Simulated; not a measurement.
A run of the program is set up as follows.

The input input.yaml:

```yaml
crystal:
  lattice:
    - [0.0, 2.329654, 6.622188]
    - [1.643766, 0.0, 6.622188]
    - [1.643766, 2.329654, 0.0]
  atoms:
    - { symbol: Ru, position: [0.0, 0.0, 0.0] }
    - { symbol: Nb, position: [0.660405, 0.660405, 0.339595] }
    - { symbol: Nb, position: [0.339595, 0.339595, 0.660405] }
hamiltonian:
  xc: pbesol
  pseudopotentials: { kind: paw, source: jth, xc_functional: pbe }
kpoints:
  mp_grid: { grid: [10, 10, 10] }
scf:
  occupations: { method: fermi_dirac, width: 0.05 }
output:
  forces: true
  stress: true
  eigenvalues: true
```

Potentials or basis: JTH PAW.

The run is started by

```bash
$ dft run input.yaml --threads 2 --pin off --max-ram 5632MiB --backend cpu --events-out ev --progress --plain --runs-dir out
```

**Question.** Predict the largest force.

**Answer.** 0.095 eV/Å.

**Question.** What does it give for the pressure?

**Answer.** -9.7 GPa.

**Question.** Predict the band gap on the k mesh.

**Answer.** None (metal or under the smearing width).

Stress tensor (GPa, compression positive):
```
-9.65  0.00  0.00
 0.00 -9.63  0.00
 0.00  0.00 -9.94
```

The PBEsol single point behind this (3 atoms in its input) took 43 s of wall time on 2 threads of Arm Neoverse V2, with a peak memory of 1.5 GiB. The host was shared, so the time is rough. The program was a development build.
